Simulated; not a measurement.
# Al₃FH₅NO: one molecule under many settings, part 2 of 2

Gaussian basis; the settings change from run to run. The steps go on from the part before.

### 9 wB97X/STO-3G

Set apart from the defaults: atoms shaken by 0.15 Å.

File in.yaml:

```yaml
crystal:
  periodic: [false, false, false]
  atoms:
    - {symbol: N, position_ang: [-1.943022, 1.201702, 0.070521]}
    - {symbol: Al, position_ang: [-1.213008, 0.392503, -1.521048]}
    - {symbol: Al, position_ang: [1.020972, -0.951838, -1.423347]}
    - {symbol: O, position_ang: [1.504306, -1.083931, 0.068342]}
    - {symbol: Al, position_ang: [1.539764, -0.600607, 1.865721]}
    - {symbol: F, position_ang: [0.321466, 0.230686, 2.517028]}
    - {symbol: H, position_ang: [-1.324176, 1.225336, 0.562562]}
    - {symbol: H, position_ang: [-2.256488, 1.656348, 0.135288]}
    - {symbol: H, position_ang: [-1.951100, 0.903157, -2.893522]}
    - {symbol: H, position_ang: [1.745234, -1.470633, -2.556116]}
    - {symbol: H, position_ang: [2.565913, -0.953344, 3.237336]}
basis:
  gaussian: {orbitals: STO-3G}
hamiltonian: {xc: {name: wB97X}}
output: {forces: true}
```

Run with:

```sh
$ dft run in.yaml --threads 4 --pin off --events-out ev --progress --plain --max-ram 10444MiB
```

Output:

```text
Functional definition: wB97X
  name "wB97X"
  cite "Chai & Head-Gordon, J. Chem. Phys. 128, 084106 (2008) doi:10.1063/1.2834918"
  cite "Becke, J. Chem. Phys. 107, 8554 (1997) doi:10.1063/1.475007"
  parameter omega = 0.3/bohr
  parameter cx = 0.157706
  parameter cx1 = 0.726479
  parameter cx2 = 1.04760
  parameter cx3 = -5.70635
  parameter cx4 = 13.2794
  parameter css1 = -4.33879
  parameter css2 = 18.2308
  parameter css3 = -31.7430
  parameter css4 = 17.2901
  parameter cos1 = 2.37031
  parameter cos2 = -11.3995
  parameter cos3 = 6.58405
  parameter cos4 = -3.78132
  # The coefficients of nought are those of the uniform gas.
  exchange = spin_sum(e_x_unif_sr(omega)*poly(b97_u_x, 1 - cx, cx1, cx2, cx3, cx4)) + cx*exact_x_sr(omega)
      + exact_x_lr(omega)
  correlation = spin_sum(e_c_pw_same_spin*poly(b97_u_same, 1, css1, css2, css3, css4))
      + integral(e_c_pw_opposite_spin*poly(b97_u_opposite, 1, cos1, cos2, cos3, cos4))
566 factors; integrals over basis functions are off by at most 1.0e-4 eV
239 factors; integrals over basis functions are off by at most 1.6e-6 eV
mean field evaluation 1: about -25770.2785 eV, gradient 4.4e1 eV
mean field evaluation 2: about -25773.6991 eV, gradient 4.0e1 eV
mean field evaluation 4: about -25777.8830 eV, gradient 1.7e0 eV
mean field evaluation 8: about -25777.8474 eV, gradient 6.7e-2 eV
mean field -25777.84743205 eV, -947.3184202753 hartree, gradient 8.3e-5 eV, S^2 0.000000; 0 other end points of the search recorded, 0 dependent functions left out
the calculation of the forces begins
reference -25777.84740697 eV, -947.3184193537 hartree; 34, 34 occupied and 13, 13 virtual orbitals, 566 factors
Total energy: -25777.84740697 eV, -947.3184193537 hartree
Atom 0 at    -1.943022     1.201702     0.070521 Å, force    57.745825  -107.576413   -32.969618 eV/Å
Atom 1 at    -1.213008     0.392503    -1.521048 Å, force    -0.257783     0.933675     0.390712 eV/Å
Atom 2 at     1.020972    -0.951838    -1.423347 Å, force    -4.979545     2.839865    -1.193119 eV/Å
Atom 3 at     1.504306    -1.083931     0.068342 Å, force     1.893571     0.589562     7.483146 eV/Å
Atom 4 at     1.539764    -0.600607     1.865721 Å, force     2.033332    -2.107656    -1.045793 eV/Å
Atom 5 at     0.321466     0.230686     2.517028 Å, force    -0.665144     0.408490    -0.490318 eV/Å
Atom 6 at    -1.324176     1.225336     0.562562 Å, force    19.763196    -0.278416    16.598456 eV/Å
Atom 7 at    -2.256488     1.656348     0.135288 Å, force   -75.541718   106.193692    13.671420 eV/Å
Atom 8 at    -1.951100     0.903157    -2.893522 Å, force     0.836809    -0.774828     2.026916 eV/Å
Atom 9 at     1.745234    -1.470633    -2.556116 Å, force     0.895243    -0.666009    -0.985570 eV/Å
Atom 10 at     2.565913    -0.953344     3.237336 Å, force    -1.723786     0.438039    -3.486232 eV/Å
Dipole moment:     0.636688    -0.241285    -0.023930 e Å
```

It took 2.1 s on 4 threads of Intel Xeon Platinum 8259CL at 2.50GHz, shared host.

Largest force 131.036 eV/Å, dipole 3.27 D.

### 10 wB97X-V/def2-TZVPD

Options: charge -1, multiplicity 2, coordinates scaled by 1.05, high accuracy.

File in.yaml:

```yaml
crystal:
  periodic: [false, false, false]
  atoms:
    - {symbol: N, position_ang: [-1.781691, 1.226389, 0.064947]}
    - {symbol: Al, position_ang: [-1.262221, 0.575944, -1.596460]}
    - {symbol: Al, position_ang: [0.988259, -0.949862, -1.500689]}
    - {symbol: O, position_ang: [1.671449, -1.118799, 0.147281]}
    - {symbol: Al, position_ang: [1.637918, -0.782828, 1.867448]}
    - {symbol: F, position_ang: [0.343147, 0.203633, 2.481627]}
    - {symbol: H, position_ang: [-1.265616, 1.034116, 0.971573]}
    - {symbol: H, position_ang: [-2.627542, 1.836727, 0.245138]}
    - {symbol: H, position_ang: [-2.219998, 0.999481, -2.900430]}
    - {symbol: H, position_ang: [1.836177, -1.747479, -2.702333]}
    - {symbol: H, position_ang: [2.748576, -1.337171, 2.943633]}
basis:
  gaussian: {orbitals: def2-TZVPD}
total_charge: -1
magnetization: {spin_polarized: true, initial_magnetization: 1}
hamiltonian: {xc: {name: wB97X-V}}
accuracy: high
output: {forces: true}
```

Launched as before.

Output:

```text
Functional definition: wB97X-V
  name "wB97X-V"
  cite "Mardirossian & Head-Gordon, Phys. Chem. Chem. Phys. 16, 9904 (2014) doi:10.1039/C3CP54374A"
  cite "Becke, J. Chem. Phys. 107, 8554 (1997) doi:10.1063/1.475007"
  cite "Vydrov & Van Voorhis, J. Chem. Phys. 133, 244103 (2010) doi:10.1063/1.3521275"
  parameter omega = 0.3/bohr
  parameter cx = 0.167
  parameter cx1 = 0.603
  parameter cx2 = 1.194
  parameter css0 = 0.556
  parameter css1 = -0.257
  parameter cos0 = 1.219
  parameter cos1 = -1.850
  parameter b = 6.0
  parameter c = 0.01
  exchange = spin_sum(e_x_unif_sr(omega)*poly(b97_u_x, 1 - cx, cx1, cx2)) + cx*exact_x_sr(omega) + exact_x_lr(omega)
  correlation = spin_sum(e_c_pw_same_spin*poly(b97_u_same, css0, css1))
      + integral(e_c_pw_opposite_spin*poly(b97_u_opposite, cos0, cos1)) + vv10(b, c)
4811 factors; integrals over basis functions are off by at most 3.8e-9 eV
903 factors; integrals over basis functions are off by at most 1.7e-9 eV
mean field evaluation 1: about -26123.7431 eV, gradient 3.9e1 eV
mean field evaluation 2: about -26121.2808 eV, gradient 4.9e1 eV
mean field evaluation 4: about -26129.8700 eV, gradient 3.1e0 eV
mean field evaluation 8: about -26130.0098 eV, gradient 2.0e-1 eV
mean field evaluation 16: about -26130.0120 eV, gradient 6.9e-3 eV
mean field evaluation 32: about -26130.0121 eV, gradient 3.5e-6 eV
mean field -26130.01205049 eV, -960.2602312972 hartree, gradient 5.6e-8 eV, S^2 0.754931; 2 other end points of the search recorded, 0 dependent functions left out
the calculation of the forces begins
reference -26130.01205027 eV, -960.2602312892 hartree; 35, 34 occupied and 256, 257 virtual orbitals, 4811 factors
Total energy: -26130.01205027 eV, -960.2602312892 hartree
Atom 0 at    -1.781691     1.226389     0.064947 Å, force    -0.627907     0.610413     1.017350 eV/Å
Atom 1 at    -1.262221     0.575944    -1.596460 Å, force     1.000803    -0.615424     0.399380 eV/Å
Atom 2 at     0.988259    -0.949862    -1.500689 Å, force    -0.948011     0.652022     0.012566 eV/Å
Atom 3 at     1.671449    -1.118799     0.147281 Å, force     0.088927     0.334300     2.165876 eV/Å
Atom 4 at     1.637918    -0.782828     1.867448 Å, force    -0.809246     0.175659    -2.046936 eV/Å
Atom 5 at     0.343147     0.203633     2.481627 Å, force     1.324429    -0.948011    -0.289537 eV/Å
Atom 6 at    -1.265616     1.034116     0.971573 Å, force    -0.959352     0.350990    -1.717790 eV/Å
Atom 7 at    -2.627542     1.836727     0.245138 Å, force     1.558015    -1.107805    -0.240925 eV/Å
Atom 8 at    -2.219998     0.999481    -2.900430 Å, force     0.265658    -0.071517     0.624540 eV/Å
Atom 9 at     1.836177    -1.747479    -2.702333 Å, force    -0.236527     0.268888     0.585222 eV/Å
Atom 10 at     2.748576    -1.337171     2.943633 Å, force    -0.656788     0.350484    -0.509746 eV/Å
Dipole moment:     0.372115     0.016697     1.502705 e Å
```

Run time: 3.2 min. Hardware: 4 threads of Intel Xeon Platinum 8259CL at 2.50GHz, shared host; peak memory 4.3 GiB.

Largest force 2.208 eV/Å, ⟨S²⟩ 0.755.

### 11 The runs in one table

```tsv
level	charge	multiplicity	geometry	functions	energy (eV)	time
B97/aug-cc-pVDZ	0	1	relaxed	195	-26127.335	9.5 s
CAM-B3LYP/ANO-RCC-VTZP	0	1	relaxed	262	-26175.466	14 s
BHLYP/aug-cc-pVTZ	0	1	relaxed	403	-26132.754	17 s
SVWN5/6-31G*	0	1	shaken	112	-25995.481	1.1 s
B2GP-PLYP/cc-pVTZ	0	1	scaled, point charge	262	-26117.018	18 s
B2GP-PLYP/def2-mTZVP	1	2	relaxed	143	-26106.062	16 s
PBEsol/def2-SVP	0	3	relaxed	121	-26039.302	11 s
wB97X/STO-3G	0	1	shaken	47	-25777.847	2.1 s
wB97X-V/def2-TZVPD	-1	2	scaled	291	-26130.012	3.2 min
```

### 12 Summary of results

The summary covers parts 1 to 2.

| quantity | value |
| --- | --- |
| runs | 9 |
| quickest | SVWN5/6-31G*, 1.1 s |
| slowest | wB97X-V/def2-TZVPD, 3.2 min |
| spread of total energies, same state and geometry | 48.1 eV |
| dipole, same state and geometry | 0.53 to 0.60 D |

In words: Run time spans a factor of 173, from SVWN5/6-31G* to wB97X-V/def2-TZVPD. The jobs differ in tasks and options as well as level. Total energies at one charge and spin differ by 48 eV between levels, so only differences within one level mean anything. Some of these runs are scalar-relativistic and others not, which shifts the totals of all-electron atoms past neon by several eV an atom and more; core potentials, where a basis has them, take the core out of the total altogether. At the PBE0-D4/def2-TZVP geometry and in the same state, the sound runs without point charges leave forces up to 1.07 eV/Å (B97/aug-cc-pVDZ), against 131.0 eV/Å where the atoms were moved.
